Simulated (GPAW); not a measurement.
**TiIn: single point with vdW-DF2**

The system is TiIn.

```
In Ti
1.0
     2.98260    0.00000    0.00000
     0.00000    2.98260    0.00000
     0.00000    0.00000    4.26661
In Ti
1 1
Direct
  0.00000 0.00000 0.00000
  0.50000 0.50000 0.50000
```

The cell comes from a database or a generator and needn't be the stable form of this composition.

```yaml
Program: GPAW 26.7.0
Task: single point
Functional: vdW-DF2
Potentials_or_basis: GPAW PAW data sets (gpaw-data 1.2.1)
Cutoff: 600 eV
Basis: pw
k_mesh: 9 × 9 × 6
Occupations: fermi-dirac, width 0.05 eV
Spin: no spin polarisation
Maxiter: 150
```

| Quantity | Value |
| --- | --- |
| Band gap on the k mesh | none (metal or under the smearing width) |

Levels at points of the mesh, in eV from the Fermi level:
| k point | band 9 | band 10 | band 11 | band 12 | band 13 | band 14 | band 15 | band 16 | band 17 | band 18 |
| --- | --- | --- | --- | --- | --- | --- | --- | --- | --- | --- |
| (0.00, 0.00, 0.00) | -14.32 | -9.38 | -1.29 | -0.70 | -0.54 | 1.75 | 1.75 | 2.68 | 5.43 | 7.55 |
| (0.00, 0.00, 0.50) | -14.31 | -8.13 | -5.10 | -0.73 | 0.29 | 1.27 | 1.27 | 2.67 | 9.95 | 9.95 |

It took 26 s on 1 thread of Arm Neoverse V2 (shared host), peak memory 0.19 GiB.
